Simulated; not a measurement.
# Li: energies, forces and stress near the listed structure

How do energy, forces, pressure and gap of Li change under further strains and shifts, swapped elements? Each case is one self-consistent run.

Program: an electronic-structure code. Level of theory: DFT PBE, scalar-relativistic, plane waves, PAW. These are calculated values, not measurements.

## (1) The starting structure

Symmetry: P2_13, No. 198, cubic system. Conventional cell: a = 4.454 Å, b = 4.454 Å, c = 4.454 Å, α = 90.00°, β = 90.00°, γ = 90.00°. Around Li (site symmetry 3) lie 6 Li at 2.73 Å.

As a file:

```xyz
4
Lattice="4.4544 0.0000 0.0000 0.0000 4.4544 0.0000 0.0000 0.0000 4.4544" Properties=species:S:1:pos:R:3 pbc="T T T"
Li    3.8957    0.5587    2.7859
Li    1.6685    1.6685    1.6685
Li    0.5587    2.7859    3.8957
Li    2.7859    3.8957    0.5587
```

The structure comes from the Materials Project (structure only).

## (2) Substitution of an element, cell strained: Li → Na, first probe

The change: Na takes all sites of Li, and lengths are scaled by 1.178 as a first guess of the size; strain xx, yy, zz, yz, xz, xy = +0.3, +0.3, +0.3, +0.0, +0.0, +0.0 %.

File input.yaml:

```yaml
crystal:
  lattice:
    - [5.2610072365, 0.0, 0.0]
    - [0.0, 5.2610072365, 0.0]
    - [0.0, 0.0, 5.2610072365]
  atoms:
    - { symbol: Na, position: [0.874568, 0.125432, 0.625432] }
    - { symbol: Na, position: [0.374568, 0.374568, 0.374568] }
    - { symbol: Na, position: [0.125432, 0.625432, 0.874568] }
    - { symbol: Na, position: [0.625432, 0.874568, 0.125432] }
basis:
  ecutwfc: 420
kpoints:
  mp_grid: { grid: [4, 4, 4] }
hamiltonian:
  xc: pbe
scf:
  occupations: { method: gaussian, width: 0.1 }
output:
  forces: true
  stress: true
  eigenvalues: true
```

On the command line:

```sh
dft run input.yaml --threads 1 --pin off --max-ram 1331MiB --backend cpu --events-out ev --progress --plain --runs-dir out
```

Output:

```text
[... 29 lines left out ...]
SCF 1 converged in 7 iterations: F = -5944.756058 eV  dr2 = 1.25e-8
SCF converged after 7 iterations
Free energy (F): -5944.756058 eV
Harris-Foulkes:  -5944.756058 eV  (|F-HF|=2.11e-8)
Internal energy: -5944.742947 eV  (E = F + TS)
E sigma→0 (E₀):  -5944.749502 eV
Entropy (-TS):   -0.013111 eV (-3.278 meV/atom)
Fermi energy:    1.857125 eV
--- Per-component energies (eV) ---
  E_band       = -968.690846
  E_kinetic    = 481.565420
  E_local      = -5879.708329  (includes V_loc(G=0)·N_el)
  E_nonlocal   = 460.927455
  E_hartree    = 2162.855726
  E_xc         = -153.720808
  E_vxc        = -197.525140  (∫ρ·V_xc dr)
  E_paw        = -1052.691107  (= ΣΔE_a)
  E_vpaw       = -159.669531  (= ΣTr[D̂ρ^β])
  E_aug_tail   = -0.000107  (compensation charges beyond the density's cutoff)
  E_ewald      = -1963.971197
  E_smearing   = -0.013111  (= −TS)
  E_closure    = -0.000000  (closes the sum)
  Σ components = -5944.756058   (vs F -5944.756058, Δ=0.00e0)
--- Forces (eV/Å), atoms counted from 1 ---
  atom   1  Na    -0.00190730     0.00190730     0.00190730
  atom   2  Na    -0.00190730    -0.00190730    -0.00190730
  atom   3  Na     0.00190730     0.00190730    -0.00190730
  atom   4  Na     0.00190730    -0.00190730     0.00190730
  max |Σ_I F_I| component: 3.69e-18 eV/Å
--- Stress (GPa, compression-positive) ---
        1.387348       0.000000       0.000000
        0.000000       1.387348       0.000000
        0.000000       0.000000       1.387348
  P = ⅓ Tr σ = 1.3873 GPa (13.873 kbar)
--- Band table (eV; the first three rows and the last of 11) ---
  k-point 0: bands = ["-51.4043", "-51.3949", "-51.3949", "-51.3949", "-23.3587", "-23.3587", "-23.3587", "-23.3349", "-23.3349", "-23.3349", "-23.3145", "-23.3145", "-23.2903", "-23.2903", "-23.2903", "-23.2804", "-1.4787", "3.8121", "3.8121", "3.8121", "3.9269", "3.9269"]
  k-point 1: bands = ["-51.4032", "-51.3974", "-51.3946", "-51.3938", "-23.3699", "-23.3642", "-23.3466", "-23.3395", "-23.3384", "-23.3191", "-23.3132", "-23.3092", "-23.2933", "-23.2917", "-23.2916", "-23.2850", "-1.1285", "1.5942", "4.1043", "4.1449", "4.2058", "4.2461"]
  k-point 2: bands = ["-51.4006", "-51.4006", "-51.3940", "-51.3940", "-23.3711", "-23.3711", "-23.3457", "-23.3457", "-23.3214", "-23.3214", "-23.3050", "-23.3050", "-23.2943", "-23.2943", "-23.2937", "-23.2937", "-0.0918", "-0.0918", "4.6664", "4.6664", "5.1445", "5.1445"]
  k-point 10: bands = ["-51.3973", "-51.3973", "-51.3973", "-51.3973", "-23.3641", "-23.3641", "-23.3641", "-23.3641", "-23.3048", "-23.3048", "-23.3048", "-23.3048", "-23.2971", "-23.2971", "-23.2971", "-23.2971", "2.4368", "2.4368", "2.4368", "2.4368", "2.7513", "2.7513"]
```

It took 7.5 s on 1 thread of an x86-64 CPU, shared host; peak memory 0.32 GiB.

## (3) Substitution of an element, cell strained: Li → Na

Changes to input.yaml since step 2:

```diff
@@ -13,3 +13,3 @@
 kpoints:
-  mp_grid: { grid: [4, 4, 4] }
+  mp_grid: { grid: [8, 8, 8] }
 hamiltonian:
```

On the command line:

```sh
dft run input.yaml --threads 1 --pin off --max-ram 1331MiB --backend cpu --events-out ev --progress --plain --runs-dir out
```

Output:

```text
Warning: RAYON_NUM_THREADS=1 ignored (pool sized by the plan → 1); use --threads N
Engine: dft, x86_64-unknown-linux-gnu
Pseudopotentials: kind: paw
Pseudopotential: Na, paw, valence charge 9, recommended cutoff 420 eV (normal), Na.paw
Functional definition: PBE
  parameter kappa = 0.804
  parameter beta = 0.06672455060314922
  exchange = pbe_x(kappa = kappa, mu = beta*pi^2/3)
  correlation = pbe_c(beta = beta)
Crystal: 4 atoms, lattice volume = 145.615 Å³
Basis set: ecut = 420 eV, 2897 PW (Γ), exchange–correlation on 72×72×72 points (8 copies of the dense FFT grid, shifted against one another)
Bands: 22, of which v1, the nominal top of the filled ones, is band 18 counted from 1 (17 counted from 0)
Symmetry: 12 space group operations
Space group: P213 (ITA 198), of the structure as read, at distance tolerance 5.3e-5 Å
k-points: 45 of 512 (time reversal used)
Non-local potential: Na, projectors of the file, l = 0: 3, l = 1: 2, l = 2: 1
PAW form: soft (Blöchl's): semilocal exchange-correlation on the pseudo side does not see the compensation charge
PAW one-centre angular grid: Na, 110 points (default); XC on 64 Gauss nodes
Initial density: superposition of atomic densities (neutral atoms: chi_scale 0, normalization atom), corrected by the library's trained network
Initial wavefunctions: pseudopotential atomic-orbital guess
Functional: x = pbe(κ = 0.804, μ = 0.2195149727645171), c = pbe(β = 0.06672455060314922)
SCF iter   1: F=—  HF=-5944.820315 eV  |F-HF|=—  |Δ(HF+E_count)|=         —  Δρ=7.91e-4  dr2=1.41e-3  ethr=1.77e-3  ⟨swp⟩=4.8  Hψ=3923  notcnv=0
preconditioner: auto → Kerker (q_TF=auto, 2.161 Å⁻¹)  [metal: Δε(μ)=0.079 eV  Ē_g=3.204 eV  σ=0.100 eV  W_gap=0.40  n_scr=26 (ndim 8)  ℏωp=6.2 eV  f_vac=0.000  D(μ)=1.36/eV (n_scr^D=6)]
SCF iter   2: F=—  HF=-5944.819094 eV  |F-HF|=—  |Δ(HF+E_count)|=   1.22e-3  Δρ=5.80e-4  dr2=9.26e-4  ethr=3.92e-6  ⟨swp⟩=2.0  Hψ=2099  notcnv=0
SCF iter   3: F=—  HF=-5944.819386 eV  |F-HF|=—  |Δ(HF+E_count)|=   2.92e-4  Δρ=4.36e-4  dr2=2.97e-4  ethr=2.57e-6  ⟨swp⟩=2.0  Hψ=1530  notcnv=0
SCF iter   4: F=—  HF=-5944.819359 eV  |F-HF|=—  |Δ(HF+E_count)|=   2.74e-5  Δρ=2.25e-4  dr2=6.48e-5  ethr=8.24e-7  ⟨swp⟩=1.1  Hψ=997  notcnv=0
SCF iter   5: F=—  HF=-5944.819279 eV  |F-HF|=—  |Δ(HF+E_count)|=   7.96e-5  Δρ=1.36e-4  dr2=9.61e-6  ethr=1.80e-7  ⟨swp⟩=2.0  Hψ=1793  notcnv=0
SCF iter   6: F=—  HF=-5944.819271 eV  |F-HF|=—  |Δ(HF+E_count)|=   8.40e-6  Δρ=2.13e-5  dr2=2.96e-7  ethr=2.67e-8  ⟨swp⟩=2.0  Hψ=1705  notcnv=0
SCF iter   7: F=-5944.819271 eV  HF=-5944.819271 eV  |F-HF|=2.55e-11  |Δ(HF+E_count)|=   1.39e-7  Δρ=1.87e-6  dr2=5.40e-9  ethr=2.78e-10  ⟨swp⟩=4.2  Hψ=2943  notcnv=0
SCF 1 converged in 7 iterations: F = -5944.819271 eV  dr2 = 5.40e-9
SCF converged after 7 iterations
Free energy (F): -5944.819271 eV
Harris-Foulkes:  -5944.819271 eV  (|F-HF|=2.55e-11)
Internal energy: -5944.812476 eV  (E = F + TS)
E sigma→0 (E₀):  -5944.815873 eV
Entropy (-TS):   -0.006795 eV (-1.699 meV/atom)
Fermi energy:    1.865829 eV
--- Per-component energies (eV) ---
  E_band       = -968.800089
  E_kinetic    = 481.495558
  E_local      = -5879.685261  (includes V_loc(G=0)·N_el)
  E_nonlocal   = 460.926598
  E_hartree    = 2162.835556
  E_xc         = -153.720258
  E_vxc        = -197.524367  (∫ρ·V_xc dr)
  E_paw        = -1052.693366  (= ΣΔE_a)
  E_vpaw       = -159.678558  (= ΣTr[D̂ρ^β])
  E_aug_tail   = -0.000107  (compensation charges beyond the density's cutoff)
  E_ewald      = -1963.971197
  E_smearing   = -0.006795  (= −TS)
  E_closure    = -0.000000  (closes the sum)
  Σ components = -5944.819271   (vs F -5944.819271, Δ=0.00e0)
--- Forces (eV/Å), atoms counted from 1 ---
  atom   1  Na    -0.00190536     0.00190536     0.00190536
  atom   2  Na    -0.00190536    -0.00190536    -0.00190536
  atom   3  Na     0.00190536     0.00190536    -0.00190536
  atom   4  Na     0.00190536    -0.00190536     0.00190536
  max |Σ_I F_I| component: 2.60e-18 eV/Å
--- Stress (GPa, compression-positive) ---
        1.337724       0.000000       0.000000
        0.000000       1.337724       0.000000
        0.000000       0.000000       1.337724
  P = ⅓ Tr σ = 1.3377 GPa (13.377 kbar)
--- Band table (eV; the first three rows and the last of 45) ---
  k-point 0: bands = ["-51.4055", "-51.3962", "-51.3962", "-51.3962", "-23.3601", "-23.3601", "-23.3601", "-23.3359", "-23.3359", "-23.3359", "-23.3158", "-23.3158", "-23.2916", "-23.2916", "-23.2916", "-23.2814", "-1.4787", "3.8120", "3.8120", "3.8120", "3.9269", "3.9269"]
  k-point 1: bands = ["-51.4052", "-51.3972", "-51.3961", "-51.3954", "-23.3668", "-23.3617", "-23.3522", "-23.3411", "-23.3374", "-23.3286", "-23.3152", "-23.3143", "-23.2925", "-23.2920", "-23.2919", "-23.2826", "-1.3910", "2.6626", "3.8868", "3.9321", "3.9600", "4.0067"]
  k-point 2: bands = ["-51.4044", "-51.3986", "-51.3958", "-51.3951", "-23.3713", "-23.3655", "-23.3477", "-23.3406", "-23.3397", "-23.3201", "-23.3146", "-23.3106", "-23.2946", "-23.2929", "-23.2929", "-23.2860", "-1.1286", "1.5941", "4.1042", "4.1449", "4.2057", "4.2461"]
  k-point 44: bands = ["-51.3985", "-51.3985", "-51.3985", "-51.3985", "-23.3654", "-23.3654", "-23.3654", "-23.3654", "-23.3059", "-23.3059", "-23.3059", "-23.3059", "-23.2985", "-23.2985", "-23.2985", "-23.2985", "2.4368", "2.4368", "2.4368", "2.4368", "2.7512", "2.7512"]
```

It took 19 s on 1 thread of an x86-64 CPU, shared host; peak memory 0.39 GiB.

## (4) A distortion of lower symmetry

The change: strain xx, yy, zz, yz, xz, xy = -4.2, -4.6, -1.4, -0.1, -0.1, -1.0 %; atoms moved by 0.03 Å root mean square, at most 0.04 Å.

File input.yaml:

```yaml
crystal:
  lattice:
    - [4.2661511404, -0.0452125694, -0.0062807609]
    - [-0.0452125694, 4.2503378772, -0.0038753631]
    - [-0.0062807609, -0.0038753631, 4.3918554466]
  atoms:
    - { symbol: Li, position: [0.8726328523, 0.1270932637, 0.6156978927] }
    - { symbol: Li, position: [0.374020232, 0.3694001229, 0.3780611437] }
    - { symbol: Li, position: [0.12840656, 0.6270102005, 0.8794507683] }
    - { symbol: Li, position: [0.6249403557, 0.8764964129, 0.1267879504] }
basis:
  ecutwfc: 420
kpoints:
  mp_grid: { grid: [10, 10, 8] }
hamiltonian:
  xc: pbe
scf:
  occupations: { method: gaussian, width: 0.1 }
output:
  forces: true
  stress: true
  eigenvalues: true
  populations: true
```

On the command line:

```sh
dft run input.yaml --threads 1 --pin off --max-ram 1331MiB --backend cpu --events-out ev --progress --plain --runs-dir out
```

Output:

```text
Warning: RAYON_NUM_THREADS=1 ignored (pool sized by the plan → 1); use --threads N
[... 2 set-up lines as earlier in the session ...]
Pseudopotential: Li, paw, valence charge 3, recommended cutoff 420 eV (normal), Li.paw
[... 5 set-up lines as earlier in the session ...]
Crystal: 4 atoms, lattice volume = 79.626 Å³
Basis set: ecut = 420 eV, 1551 PW (Γ), exchange–correlation on 60×60×60 points (8 copies of the dense FFT grid, shifted against one another)
Bands: 10, of which v1, the nominal top of the filled ones, is band 6 counted from 1 (5 counted from 0)
Symmetry: 1 space group operations
Space group: P1 (ITA 1), of the structure as read, at distance tolerance 4.3e-5 Å
k-points: 404 of 800 (time reversal used)
Non-local potential: Li, projectors of the file, l = 0: 3, l = 1: 2, l = 2: 1
[... 1 set-up line as earlier in the session ...]
PAW one-centre angular grid: Li, 110 points (default); XC on 64 Gauss nodes
[... 3 set-up lines as earlier in the session ...]
SCF iter   1: F=—  HF=-817.673188 eV  |F-HF|=—  |Δ(HF+E_count)|=         —  Δρ=1.16e-3  dr2=1.74e-3  ethr=1.77e-3  ⟨swp⟩=4.1  Hψ=21649  notcnv=0
preconditioner: auto → none  [metal: Δε(μ)=0.026 eV  Ē_g=3.764 eV  σ=0.100 eV  W_gap=0.14  n_scr=6 (ndim 8)  ℏωp=8.3 eV  f_vac=0.000  D(μ)=1.09/eV (n_scr^D=6)  sad-step TF]
SCF iter   2: F=—  HF=-817.673066 eV  |F-HF|=—  |Δ(HF+E_count)|=   1.22e-4  Δρ=7.97e-4  dr2=8.77e-4  ethr=1.45e-5  ⟨swp⟩=1.0  Hψ=7289  notcnv=0
SCF iter   3: F=—  HF=-817.673097 eV  |F-HF|=—  |Δ(HF+E_count)|=   3.08e-5  Δρ=1.27e-4  dr2=2.36e-5  ethr=7.31e-6  ⟨swp⟩=1.0  Hψ=4026  notcnv=0
SCF iter   4: F=—  HF=-817.673093 eV  |F-HF|=—  |Δ(HF+E_count)|=   3.90e-6  Δρ=2.13e-5  dr2=7.48e-7  ethr=1.97e-7  ⟨swp⟩=1.0  Hψ=4053  notcnv=0
iter 5 did not close the SCF: its close was put off for the readings that it lacked (scf_convergence_deferred on its scf_iter line)
SCF iter   5: F=-817.673093 eV  HF=-817.673093 eV  |F-HF|=5.68e-9  |Δ(HF+E_count)|=   2.88e-7  Δρ=3.43e-6  dr2=1.50e-8  ethr=6.24e-9  ⟨swp⟩=2.6  Hψ=6148  notcnv=0
SCF iter   6: F=-817.673093 eV  HF=-817.673093 eV  |F-HF|=6.26e-10  |Δ(HF+E_count)|=   2.52e-9  Δρ=1.34e-6  dr2=7.41e-10  ethr=1.25e-10  ⟨swp⟩=1.1  Hψ=12363  notcnv=0
SCF 1 converged in 6 iterations: F = -817.673093 eV  dr2 = 7.41e-10
SCF converged after 6 iterations
Free energy (F): -817.673093 eV
Harris-Foulkes:  -817.673093 eV  (|F-HF|=6.26e-10)
Internal energy: -817.667647 eV  (E = F + TS)
E sigma→0 (E₀):  -817.670370 eV
Entropy (-TS):   -0.005446 eV (-1.361 meV/atom)
Fermi energy:    1.345944 eV
--- Per-component energies (eV) ---
  E_band       = -367.877933
  E_kinetic    = 85.452335
  E_local      = -540.097097  (includes V_loc(G=0)·N_el)
  E_nonlocal   = -132.833928
  E_hartree    = 161.105910
  E_xc         = -40.411972
  E_vxc        = -52.030137  (∫ρ·V_xc dr)
  E_paw        = -84.089472  (= ΣΔE_a)
  E_vpaw       = -50.581153  (= ΣTr[D̂ρ^β])
  E_aug_tail   = 0.000074  (compensation charges beyond the density's cutoff)
  E_ewald      = -266.793496
  E_smearing   = -0.005446  (= −TS)
  E_closure    = -0.000000  (closes the sum)
  Σ components = -817.673093   (vs F -817.673093, Δ=0.00e0)
--- Forces (eV/Å), atoms counted from 1 ---
  atom   1  Li    -0.05138169    -0.11723816     0.10969237
  atom   2  Li    -0.04496149     0.08772726    -0.00736030
  atom   3  Li    -0.02486929    -0.01625432    -0.02418553
  atom   4  Li     0.12121241     0.04576549    -0.07814691
  max |Σ_I F_I| component: 3.65e-7 eV/Å
--- Stress (GPa, compression-positive) ---
        1.462349       0.146489       0.278687
        0.146489       0.713456       0.281018
        0.278687       0.281018       1.605775
  P = ⅓ Tr σ = 1.2605 GPa (12.605 kbar)
--- Band table (eV; the first three rows and the last of 404) ---
  k-point 0: bands = ["-45.8781", "-45.8285", "-45.8155", "-45.8054", "-2.4616", "3.3104", "3.4585", "3.6958", "3.7495", "3.7875"]
  k-point 1: bands = ["-45.8765", "-45.8313", "-45.8146", "-45.8050", "-2.3724", "2.0324", "3.6368", "3.7699", "3.8934", "3.9710"]
  k-point 2: bands = ["-45.8719", "-45.8381", "-45.8131", "-45.8043", "-2.1036", "0.8277", "3.6849", "3.8250", "4.2020", "4.2811"]
  k-point 403: bands = ["-45.8450", "-45.8394", "-45.8259", "-45.8165", "1.2795", "1.3181", "1.3808", "1.4122", "3.1932", "3.2350"]
--- Löwdin populations: 4 sites ---
  site symbol       q [e]
     0     Li      2.8726
     1     Li      2.8756
     2     Li      2.8678
     3     Li      2.8729
  spilling = 0.042593 (of n_electrons = 12.000000)
```

It took 71 s on 1 thread of an x86-64 CPU, shared host; peak memory 0.67 GiB.

Site by site:

```csv
atom,Löwdin electrons
Li1,2.87
Li2,2.88
Li3,2.87
Li4,2.87
```

The Löwdin counts miss 0.51 of the 12 electrons, which the atomic orbitals do not span, so they are no charges.

## (5) Substitution of an element, cell strained: Li → Cs, first probe

The change: Cs takes all sites of Li, and lengths are scaled by 1.544 as a first guess of the size; strain xx, yy, zz, yz, xz, xy = +3.9, +3.9, +3.9, +0.0, +0.0, +0.0 %.

File input.yaml:

```yaml
crystal:
  lattice:
    - [7.1413579071, 0.0, 0.0]
    - [0.0, 7.1413579071, 0.0]
    - [0.0, 0.0, 7.1413579071]
  atoms:
    - { symbol: Cs, position: [0.874568, 0.125432, 0.625432] }
    - { symbol: Cs, position: [0.374568, 0.374568, 0.374568] }
    - { symbol: Cs, position: [0.125432, 0.625432, 0.874568] }
    - { symbol: Cs, position: [0.625432, 0.874568, 0.125432] }
basis:
  ecutwfc: 420
kpoints:
  mp_grid: { grid: [4, 4, 4] }
hamiltonian:
  xc: pbe
scf:
  occupations: { method: gaussian, width: 0.1 }
output:
  forces: true
  stress: true
  eigenvalues: true
```

On the command line:

```sh
dft run input.yaml --threads 1 --pin off --max-ram 1331MiB --backend cpu --events-out ev --progress --plain --runs-dir out
```

Output:

```text
Warning: RAYON_NUM_THREADS=1 ignored (pool sized by the plan → 1); use --threads N
[... 2 set-up lines as earlier in the session ...]
Pseudopotential: Cs, paw, valence charge 9, recommended cutoff 420 eV (normal), Cs.paw
[... 5 set-up lines as earlier in the session ...]
Crystal: 4 atoms, lattice volume = 364.202 Å³
Basis set: ecut = 420 eV, 7123 PW (Γ), exchange–correlation on 96×96×96 points (8 copies of the dense FFT grid, shifted against one another)
Bands: 22, of which v1, the nominal top of the filled ones, is band 18 counted from 1 (17 counted from 0)
[... 1 set-up line as earlier in the session ...]
Space group: P213 (ITA 198), of the structure as read, at distance tolerance 7.1e-5 Å
k-points: 11 of 64 (time reversal used)
Non-local potential: Cs, projectors of the file, l = 0: 3, l = 1: 2, l = 2: 2, l = 3: 2
[... 1 set-up line as earlier in the session ...]
PAW one-centre angular grid: Cs, 194 points (default); XC on 64 Gauss nodes
[... 3 set-up lines as earlier in the session ...]
SCF iter   1: F=—  HF=-22681.958093 eV  |F-HF|=—  |Δ(HF+E_count)|=         —  Δρ=1.67e-3  dr2=5.11e-2  ethr=1.77e-3  ⟨swp⟩=9.1  Hψ=1331  notcnv=0
preconditioner: auto → Kerker (q_TF=auto, 1.855 Å⁻¹)  [metal: Δε(μ)=0.040 eV  Ē_g=1.158 eV  σ=0.100 eV  W_gap=0.22  n_scr=32 (ndim 8)  ℏωp=3.9 eV  f_vac=0.000  D(μ)=9.64/eV (n_scr^D=80)]
SCF iter   2: F=—  HF=-22681.957496 eV  |F-HF|=—  |Δ(HF+E_count)|=   5.97e-4  Δρ=1.22e-3  dr2=2.85e-2  ethr=1.42e-4  ⟨swp⟩=1.5  Hψ=338  notcnv=0
SCF iter   3: F=—  HF=-22681.955117 eV  |F-HF|=—  |Δ(HF+E_count)|=   2.38e-3  Δρ=5.69e-4  dr2=6.17e-3  ethr=7.92e-5  ⟨swp⟩=1.2  Hψ=245  notcnv=0
SCF iter   4: F=—  HF=-22681.954453 eV  |F-HF|=—  |Δ(HF+E_count)|=   6.65e-4  Δρ=1.52e-4  dr2=9.76e-5  ethr=1.72e-5  ⟨swp⟩=2.9  Hψ=429  notcnv=0
SCF iter   5: F=—  HF=-22681.954669 eV  |F-HF|=—  |Δ(HF+E_count)|=   2.17e-4  Δρ=5.53e-5  dr2=1.09e-5  ethr=2.71e-7  ⟨swp⟩=2.2  Hψ=460  notcnv=0
SCF iter   6: F=—  HF=-22681.954670 eV  |F-HF|=—  |Δ(HF+E_count)|=   9.02e-7  Δρ=2.08e-5  dr2=2.09e-6  ethr=3.04e-8  ⟨swp⟩=2.1  Hψ=423  notcnv=0
SCF iter   7: F=—  HF=-22681.954672 eV  |F-HF|=—  |Δ(HF+E_count)|=   1.99e-6  Δρ=5.20e-6  dr2=2.21e-7  ethr=5.81e-9  ⟨swp⟩=2.9  Hψ=417  notcnv=0
SCF iter   8: F=-22681.954672 eV  HF=-22681.954672 eV  |F-HF|=1.06e-8  |Δ(HF+E_count)|=   1.32e-7  Δρ=1.95e-6  dr2=4.39e-8  ethr=2.78e-10  ⟨swp⟩=10.1  Hψ=1228  notcnv=0
SCF 1 converged in 8 iterations: F = -22681.954672 eV  dr2 = 4.39e-8
SCF converged after 8 iterations
Free energy (F): -22681.954672 eV
Harris-Foulkes:  -22681.954672 eV  (|F-HF|=1.06e-8)
Internal energy: -22681.906834 eV  (E = F + TS)
E sigma→0 (E₀):  -22681.930753 eV
Entropy (-TS):   -0.047838 eV (-11.960 meV/atom)
Fermi energy:    3.430242 eV
--- Per-component energies (eV) ---
  E_band       = -334.642445
  E_kinetic    = 566.062288
  E_local      = -1486.034077  (includes V_loc(G=0)·N_el)
  E_nonlocal   = 121.447421
  E_hartree    = 523.962789
  E_xc         = -693.245391
  E_vxc        = -500.553134  (∫ρ·V_xc dr)
  E_paw        = -20267.250840  (= ΣΔE_a)
  E_vpaw       = -83.490683  (= ΣTr[D̂ρ^β])
  E_aug_tail   = -0.000005  (compensation charges beyond the density's cutoff)
  E_ewald      = -1446.849019
  E_smearing   = -0.047838  (= −TS)
  E_closure    = -0.000000  (closes the sum)
  Σ components = -22681.954672   (vs F -22681.954672, Δ=0.00e0)
--- Forces (eV/Å), atoms counted from 1 ---
  atom   1  Cs    -0.00148086     0.00148086     0.00148086
  atom   2  Cs    -0.00148086    -0.00148086    -0.00148086
  atom   3  Cs     0.00148086     0.00148086    -0.00148086
  atom   4  Cs     0.00148086    -0.00148086     0.00148086
  max |Σ_I F_I| component: 1.11e-17 eV/Å
--- Stress (GPa, compression-positive) ---
        1.039344       0.000000      -0.000000
        0.000000       1.039344      -0.000000
        0.000000       0.000000       1.039344
  P = ⅓ Tr σ = 1.0393 GPa (10.393 kbar)
--- Band table (eV; the first three rows and the last of 11) ---
  k-point 0: bands = ["-20.7351", "-20.6643", "-20.6643", "-20.6643", "-7.7509", "-7.7509", "-7.7509", "-7.6190", "-7.6190", "-7.6190", "-7.4604", "-7.4604", "-7.3137", "-7.3137", "-7.3137", "-7.2637", "1.5175", "3.8418", "3.8418", "3.8418", "4.5179", "4.5179"]
  k-point 1: bands = ["-20.7273", "-20.6831", "-20.6618", "-20.6559", "-7.8203", "-7.7846", "-7.6855", "-7.6450", "-7.6299", "-7.5158", "-7.4572", "-7.4262", "-7.3346", "-7.3229", "-7.3217", "-7.2959", "1.7927", "3.3643", "3.6990", "3.8713", "4.1265", "4.7191"]
  k-point 2: bands = ["-20.7071", "-20.7071", "-20.6570", "-20.6570", "-7.8276", "-7.8276", "-7.6825", "-7.6825", "-7.5162", "-7.5162", "-7.4095", "-7.4095", "-7.3458", "-7.3458", "-7.3401", "-7.3401", "2.5232", "2.5232", "3.6264", "3.6264", "4.4501", "4.4501"]
  k-point 10: bands = ["-20.6821", "-20.6821", "-20.6821", "-20.6821", "-7.7904", "-7.7904", "-7.7904", "-7.7904", "-7.4271", "-7.4271", "-7.4271", "-7.4271", "-7.3448", "-7.3448", "-7.3448", "-7.3448", "3.6194", "3.6194", "3.6194", "3.6194", "4.1293", "4.1293"]
```

It took 15 s on 1 thread of an x86-64 CPU, shared host; peak memory 0.45 GiB.

[end of part 1 of 2]
